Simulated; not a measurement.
# CH₅AlOSi: one molecule under many settings

How do the results and run time of CH₅AlOSi respond when the settings are drawn wide?

The runs use an electronic-structure code, Gaussian basis; the settings change from run to run.

## Step 1: The relaxed structure

The geometry comes from an earlier relaxation with PBE0-D4 in a triple-zeta def2 set; it is a stationary point, not always the lowest conformer.

9 atoms, charge 0, spin multiplicity 1.

Atoms are counted from 1 here; the program's logs count them from 0.

Bond lengths: Al1–Si2 2.453 Å, Al1–O4 1.850 Å, Al1–H5 1.578 Å, Al1–H6 1.582 Å, Si2–C3 1.867 Å, Si2–O4 1.903 Å, Si2–H7 1.502 Å, C3–O4 1.446 Å, C3–H8 1.088 Å, C3–H9 1.086 Å. Angles: Si2–Al1–O4 50.1°, Si2–Al1–H5 116.1°, Si2–Al1–H6 113.9°, O4–Al1–H5 110.7°, O4–Al1–H6 113.2°, H5–Al1–H6 127.4°, Al1–Si2–C3 80.9°, Al1–Si2–O4 48.3°, Al1–Si2–H7 131.0°, C3–Si2–O4 45.1°, C3–Si2–H7 105.7°, O4–Si2–H7 102.7°, Si2–C3–O4 68.7°, Si2–C3–H8 121.2°, Si2–C3–H9 119.9°, O4–C3–H8 113.3°, O4–C3–H9 109.9°, H8–C3–H9 114.0° and more.

As a file:

```xyz
9
charge 0, multiplicity 1
Al   -0.91021    0.97717   -0.87065
Si    1.27368    0.46360    0.12032
C     0.24278   -0.82971    0.98740
O    -0.18260   -0.65252   -0.38310
H    -0.94176    1.12782   -2.44111
H    -1.97300    1.51969    0.16835
H     2.46009   -0.26986   -0.43730
H    -0.51785   -0.55029    1.71309
H     0.63727   -1.83231    1.12591
```

## Step 2: SVWN5/def2-mTZVP

Options: high accuracy.

in.yaml reads:

```yaml
crystal:
  periodic: [false, false, false]
  atoms:
    - {symbol: Al, position_ang: [-0.910209, 0.977170, -0.870645]}
    - {symbol: Si, position_ang: [1.273681, 0.463600, 0.120323]}
    - {symbol: C, position_ang: [0.242777, -0.829707, 0.987396]}
    - {symbol: O, position_ang: [-0.182602, -0.652519, -0.383096]}
    - {symbol: H, position_ang: [-0.941756, 1.127821, -2.441111]}
    - {symbol: H, position_ang: [-1.972996, 1.519692, 0.168346]}
    - {symbol: H, position_ang: [2.460087, -0.269863, -0.437305]}
    - {symbol: H, position_ang: [-0.517847, -0.550285, 1.713087]}
    - {symbol: H, position_ang: [0.637267, -1.832310, 1.125907]}
basis:
  gaussian: {orbitals: def2-mTZVP}
hamiltonian: {xc: {name: SVWN5}}
accuracy: high
output: {forces: true}
```

Started as:

```sh
> dft run in.yaml --threads 2 --pin off --events-out ev --progress --plain --max-ram 4352MiB
```

The program printed (excerpt; [...] marks lines left out):

```text
Functional definition: SVWN5
  name "SVWN5"
  cite "Dirac, Proc. Camb. Phil. Soc. 26, 376 (1930) doi:10.1017/S0305004100016108"
  cite "Slater, Phys. Rev. 81, 385 (1951) doi:10.1103/PhysRev.81.385"
  cite "Vosko, Wilk & Nusair, Can. J. Phys. 58, 1200 (1980) doi:10.1139/p80-159"
[...]
2127 factors; integrals over basis functions are off by at most 3.8e-9 eV
[...]
mean field -17555.50520848 eV, -645.1529168627 hartree, gradient 2.2e-8 eV, S^2 0.000000; 0 other end points of the search recorded, 0 dependent functions left out
[...]
reference -17555.50521244 eV, -645.1529170083 hartree; 23, 23 occupied and 79, 79 virtual orbitals, 2127 factors
Total energy: -17555.50521244 eV, -645.1529170083 hartree
Atom 0 at    -0.910209     0.977170    -0.870645 Å, force     0.140229     0.012286     0.084314 eV/Å
Atom 1 at     1.273681     0.463600     0.120323 Å, force    -0.058497     0.386516     0.083126 eV/Å
Atom 2 at     0.242777    -0.829707     0.987396 Å, force    -0.057270     0.152862    -0.365177 eV/Å
Atom 3 at    -0.182602    -0.652519    -0.383096 Å, force     0.011672    -0.217398     0.049613 eV/Å
Atom 4 at    -0.941756     1.127821    -2.441111 Å, force     0.020772    -0.022720    -0.155649 eV/Å
Atom 5 at    -1.972996     1.519692     0.168346 Å, force    -0.088749     0.030198     0.138254 eV/Å
Atom 6 at     2.460087    -0.269863    -0.437305 Å, force     0.123757    -0.151850    -0.104503 eV/Å
Atom 7 at    -0.517847    -0.550285     1.713087 Å, force    -0.235601     0.133171     0.235435 eV/Å
Atom 8 at     0.637267    -1.832310     1.125907 Å, force     0.143688    -0.323065     0.034587 eV/Å
Dipole moment:     0.147026    -0.145835     0.259247 e Å
```

Run time: 3.8 s. Hardware: 2 threads of Arm Neoverse V2, shared host; peak memory 0.27 GiB.

Largest force 0.400 eV/Å, dipole 1.59 D.

## Step 3: HSE06/aug-cc-pVTZ

This run has atoms shaken by 0.08 Å, a grid of angular degree 11, D3(BJ) dispersion.

in.yaml reads:

```yaml
crystal:
  periodic: [false, false, false]
  atoms:
    - {symbol: Al, position_ang: [-0.970363, 1.016293, -0.848185]}
    - {symbol: Si, position_ang: [1.366946, 0.531355, 0.117851]}
    - {symbol: C, position_ang: [0.243419, -0.848926, 0.816716]}
    - {symbol: O, position_ang: [-0.152620, -0.741869, -0.486157]}
    - {symbol: H, position_ang: [-0.886237, 1.299870, -2.366093]}
    - {symbol: H, position_ang: [-1.872457, 1.543984, 0.088906]}
    - {symbol: H, position_ang: [2.563109, -0.059894, -0.464650]}
    - {symbol: H, position_ang: [-0.486648, -0.550783, 1.773108]}
    - {symbol: H, position_ang: [0.493743, -1.861802, 1.195322]}
basis:
  gaussian: {orbitals: aug-cc-pVTZ, final_grid: {core_spheres: 5, valence_spheres: 4, degree: 11}}
hamiltonian: {xc: {name: HSE06}, dispersion: d3bj}
output: {forces: true}
```

Launched as before.

The program printed (excerpt; [...] marks lines left out):

```text
Functional definition: HSE06
  name "HSE06"
  cite "Heyd, Scuseria & Ernzerhof, J. Chem. Phys. 118, 8207 (2003) doi:10.1063/1.1564060"
  cite "Krukau, Vydrov, Izmaylov & Scuseria, J. Chem. Phys. 125, 224106 (2006) doi:10.1063/1.2404663"
  cite "Heyd & Scuseria, J. Chem. Phys. 120, 7274 (2004) doi:10.1063/1.1668634"
  cite "Ernzerhof & Perdew, J. Chem. Phys. 109, 3313 (1998) doi:10.1063/1.476928"
  cite "Perdew, Burke & Ernzerhof, Phys. Rev. Lett. 77, 3865 (1996) doi:10.1103/PhysRevLett.77.3865"
  parent pbe
[...]
  # The whole range is PBE's own exchange, as in plane waves. The composition of these papers is wPBEh.
[...]
1445 factors; their error is unknown
144 factors; integrals over basis functions are off by at most 1.9e-6 eV
[...]
Total energy: -17629.63950945 eV, -647.8773021735 hartree
Atom 0 at    -0.970363     1.016293    -0.848185 Å, force     3.332807    -2.066151    -1.779343 eV/Å
Atom 1 at     1.366946     0.531355     0.117851 Å, force    -1.824632    -0.219921     0.186030 eV/Å
Atom 2 at     0.243419    -0.848926     0.816716 Å, force    -0.534780    -0.129996     4.841073 eV/Å
Atom 3 at    -0.152620    -0.741869    -0.486157 Å, force    -0.871471     1.589563    -0.881246 eV/Å
Atom 4 at    -0.886237     1.299870    -2.366093 Å, force    -0.094998     0.014115    -0.542581 eV/Å
Atom 5 at    -1.872457     1.543984     0.088906 Å, force    -2.325827     1.121700     2.369241 eV/Å
Atom 6 at     2.563109    -0.059894    -0.464650 Å, force     0.676695    -0.523300    -0.344423 eV/Å
Atom 7 at    -0.486648    -0.550783     1.773108 Å, force     1.133468    -0.112176    -2.765430 eV/Å
Atom 8 at     0.493743    -1.861802     1.195322 Å, force     0.508738     0.326166    -1.083322 eV/Å
Dipole moment:     0.090217    -0.025450     0.260923 e Å
```

It took 9.5 s on 2 threads of Arm Neoverse V2, shared host; peak memory 1.1 GiB.

Largest force 4.872 eV/Å, dipole 1.33 D.

## Step 4: B97M-V/STO-3G

Set apart from the defaults: density fitting with cc-pVTZ-jkfit.

in.yaml reads:

```yaml
crystal:
  periodic: [false, false, false]
  atoms:
    - {symbol: Al, position_ang: [-0.910209, 0.977170, -0.870645]}
    - {symbol: Si, position_ang: [1.273681, 0.463600, 0.120323]}
    - {symbol: C, position_ang: [0.242777, -0.829707, 0.987396]}
    - {symbol: O, position_ang: [-0.182602, -0.652519, -0.383096]}
    - {symbol: H, position_ang: [-0.941756, 1.127821, -2.441111]}
    - {symbol: H, position_ang: [-1.972996, 1.519692, 0.168346]}
    - {symbol: H, position_ang: [2.460087, -0.269863, -0.437305]}
    - {symbol: H, position_ang: [-0.517847, -0.550285, 1.713087]}
    - {symbol: H, position_ang: [0.637267, -1.832310, 1.125907]}
basis:
  gaussian: {orbitals: STO-3G, fitting: {mean_field: cc-pVTZ-jkfit}}
hamiltonian: {xc: {name: B97M-V}}
output: {forces: true}
```

Launched as before.

The program printed (excerpt; [...] marks lines left out):

```text
Functional definition: B97M-V
  name "B97M-V"
  cite "Mardirossian & Head-Gordon, J. Chem. Phys. 142, 074111 (2015) doi:10.1063/1.4907719"
  cite "Becke, J. Chem. Phys. 107, 8554 (1997) doi:10.1063/1.475007"
  cite "Vydrov & Van Voorhis, J. Chem. Phys. 133, 244103 (2010) doi:10.1063/1.3521275"
  # Of w^i u^j: cxij and so on, Table III.
[...]
  gx(w, u) = cx00 + cx01*u + cx02*u^2 + (cx10 + cx11*u)*w
  gss(w, u) = css00 + css02*u^2 + css10*w + (css32*w^3 + css42*w^4)*u^2
  gos(w, u) = cos00 + cos01*u + cos03*u^3 + cos10*w + cos32*w^3*u^2
[...]
      + integral(e_c_pw_mod_opposite_spin*gos(b97_w_opposite, b97_u_opposite)) + vv10(b, c)
550 factors; integrals over basis functions are off by at most 8.7e-4 eV
[...]
mean field -17426.62032388 eV, -640.4164847150 hartree, gradient 1.2e-5 eV, S^2 0.000000; 0 other end points of the search recorded, 0 dependent functions left out
[...]
Total energy: -17426.62035962 eV, -640.4164860287 hartree
Atom 0 at    -0.910209     0.977170    -0.870645 Å, force     0.020037     0.164807     0.444937 eV/Å
Atom 1 at     1.273681     0.463600     0.120323 Å, force    -0.177909     0.752813    -0.575434 eV/Å
Atom 2 at     0.242777    -0.829707     0.987396 Å, force     0.349512     0.715115     0.585358 eV/Å
Atom 3 at    -0.182602    -0.652519    -0.383096 Å, force    -0.510912    -0.351645    -1.946614 eV/Å
Atom 4 at    -0.941756     1.127821    -2.441111 Å, force     0.072036    -0.205788     1.738553 eV/Å
Atom 5 at    -1.972996     1.519692     0.168346 Å, force     1.184185    -0.559937    -1.151992 eV/Å
Atom 6 at     2.460087    -0.269863    -0.437305 Å, force    -0.702055     0.011631     0.240890 eV/Å
Atom 7 at    -0.517847    -0.550285     1.713087 Å, force    -0.272971    -0.080716     0.522410 eV/Å
Atom 8 at     0.637267    -1.832310     1.125907 Å, force     0.038076    -0.446279     0.141892 eV/Å
Dipole moment:     0.011143     0.039172     0.105440 e Å
```

Run time: 3.1 s. Hardware: 2 threads of Arm Neoverse V2, shared host.

Largest force 2.043 eV/Å, dipole 0.54 D.

## Step 5: BLYP/x2c-TZVPPall

Set apart from the defaults: atoms shaken by 0.15 Å, finite nuclei, the search for lower states set to light.

in.yaml reads:

```yaml
crystal:
  periodic: [false, false, false]
  atoms:
    - {symbol: Al, position_ang: [-0.748341, 1.113827, -0.708664]}
    - {symbol: Si, position_ang: [1.341161, 0.561437, -0.079620]}
    - {symbol: C, position_ang: [0.281504, -0.982013, 0.957816]}
    - {symbol: O, position_ang: [-0.364444, -0.965317, -0.128187]}
    - {symbol: H, position_ang: [-1.063909, 0.915046, -2.583164]}
    - {symbol: H, position_ang: [-2.070320, 1.640293, 0.065931]}
    - {symbol: H, position_ang: [2.120747, -0.288604, -0.424921]}
    - {symbol: H, position_ang: [-0.481090, -0.698429, 1.993891]}
    - {symbol: H, position_ang: [0.468491, -1.773858, 1.443428]}
basis:
  gaussian: {orbitals: x2c-TZVPPall, nuclear_model: gaussian}
hamiltonian: {xc: {name: BLYP}}
scf: {lower_state_search: light}
output: {forces: true}
```

Launched as before.

The program printed (excerpt; [...] marks lines left out):

```text
Functional definition: BLYP
  name "BLYP"
  cite "Becke, Phys. Rev. A 38, 3098 (1988) doi:10.1103/PhysRevA.38.3098"
  cite "Lee, Yang & Parr, Phys. Rev. B 37, 785 (1988) doi:10.1103/PhysRevB.37.785"
[...]
1195 factors; their error is unknown
[...]
mean field -17665.80738024 eV, -649.2064469096 hartree, gradient 2.2e-5 eV, S^2 0.000000; 0 other end points of the search recorded, 0 dependent functions left out
[...]
reference -17665.80776142 eV, -649.2064609176 hartree; 23, 23 occupied and 193, 193 virtual orbitals, 1195 factors
Total energy: -17665.80776142 eV, -649.2064609176 hartree
Relativity: scalar
Atom 0 at    -0.748341     1.113827    -0.708664 Å, force    -3.152168    -0.983820    -2.993581 eV/Å
Atom 1 at     1.341161     0.561437    -0.079620 Å, force    -5.682388     3.494154     5.063392 eV/Å
Atom 2 at     0.281504    -0.982013     0.957816 Å, force    -2.213582     7.357295     4.582004 eV/Å
Atom 3 at    -0.364444    -0.965317    -0.128187 Å, force    -1.252546     1.784584    -5.361104 eV/Å
Atom 4 at    -1.063909     0.915046    -2.583164 Å, force     0.467420     0.390152     1.966498 eV/Å
Atom 5 at    -2.070320     1.640293     0.065931 Å, force     0.714714     0.039138     0.117789 eV/Å
Atom 6 at     2.120747    -0.288604    -0.424921 Å, force     6.580706    -6.114620    -3.678294 eV/Å
Atom 7 at    -0.481090    -0.698429     1.993891 Å, force     1.326798     0.868026    -1.864398 eV/Å
Atom 8 at     0.468491    -1.773858     1.443428 Å, force     3.211046    -6.834907     2.167693 eV/Å
Dipole moment:     0.647826     0.244788     0.258945 e Å
```

It took 3.5 s on 2 threads of Arm Neoverse V2, shared host; peak memory 0.26 GiB.

Largest force 9.707 eV/Å, dipole 3.55 D.

[end of part 1 of 2]
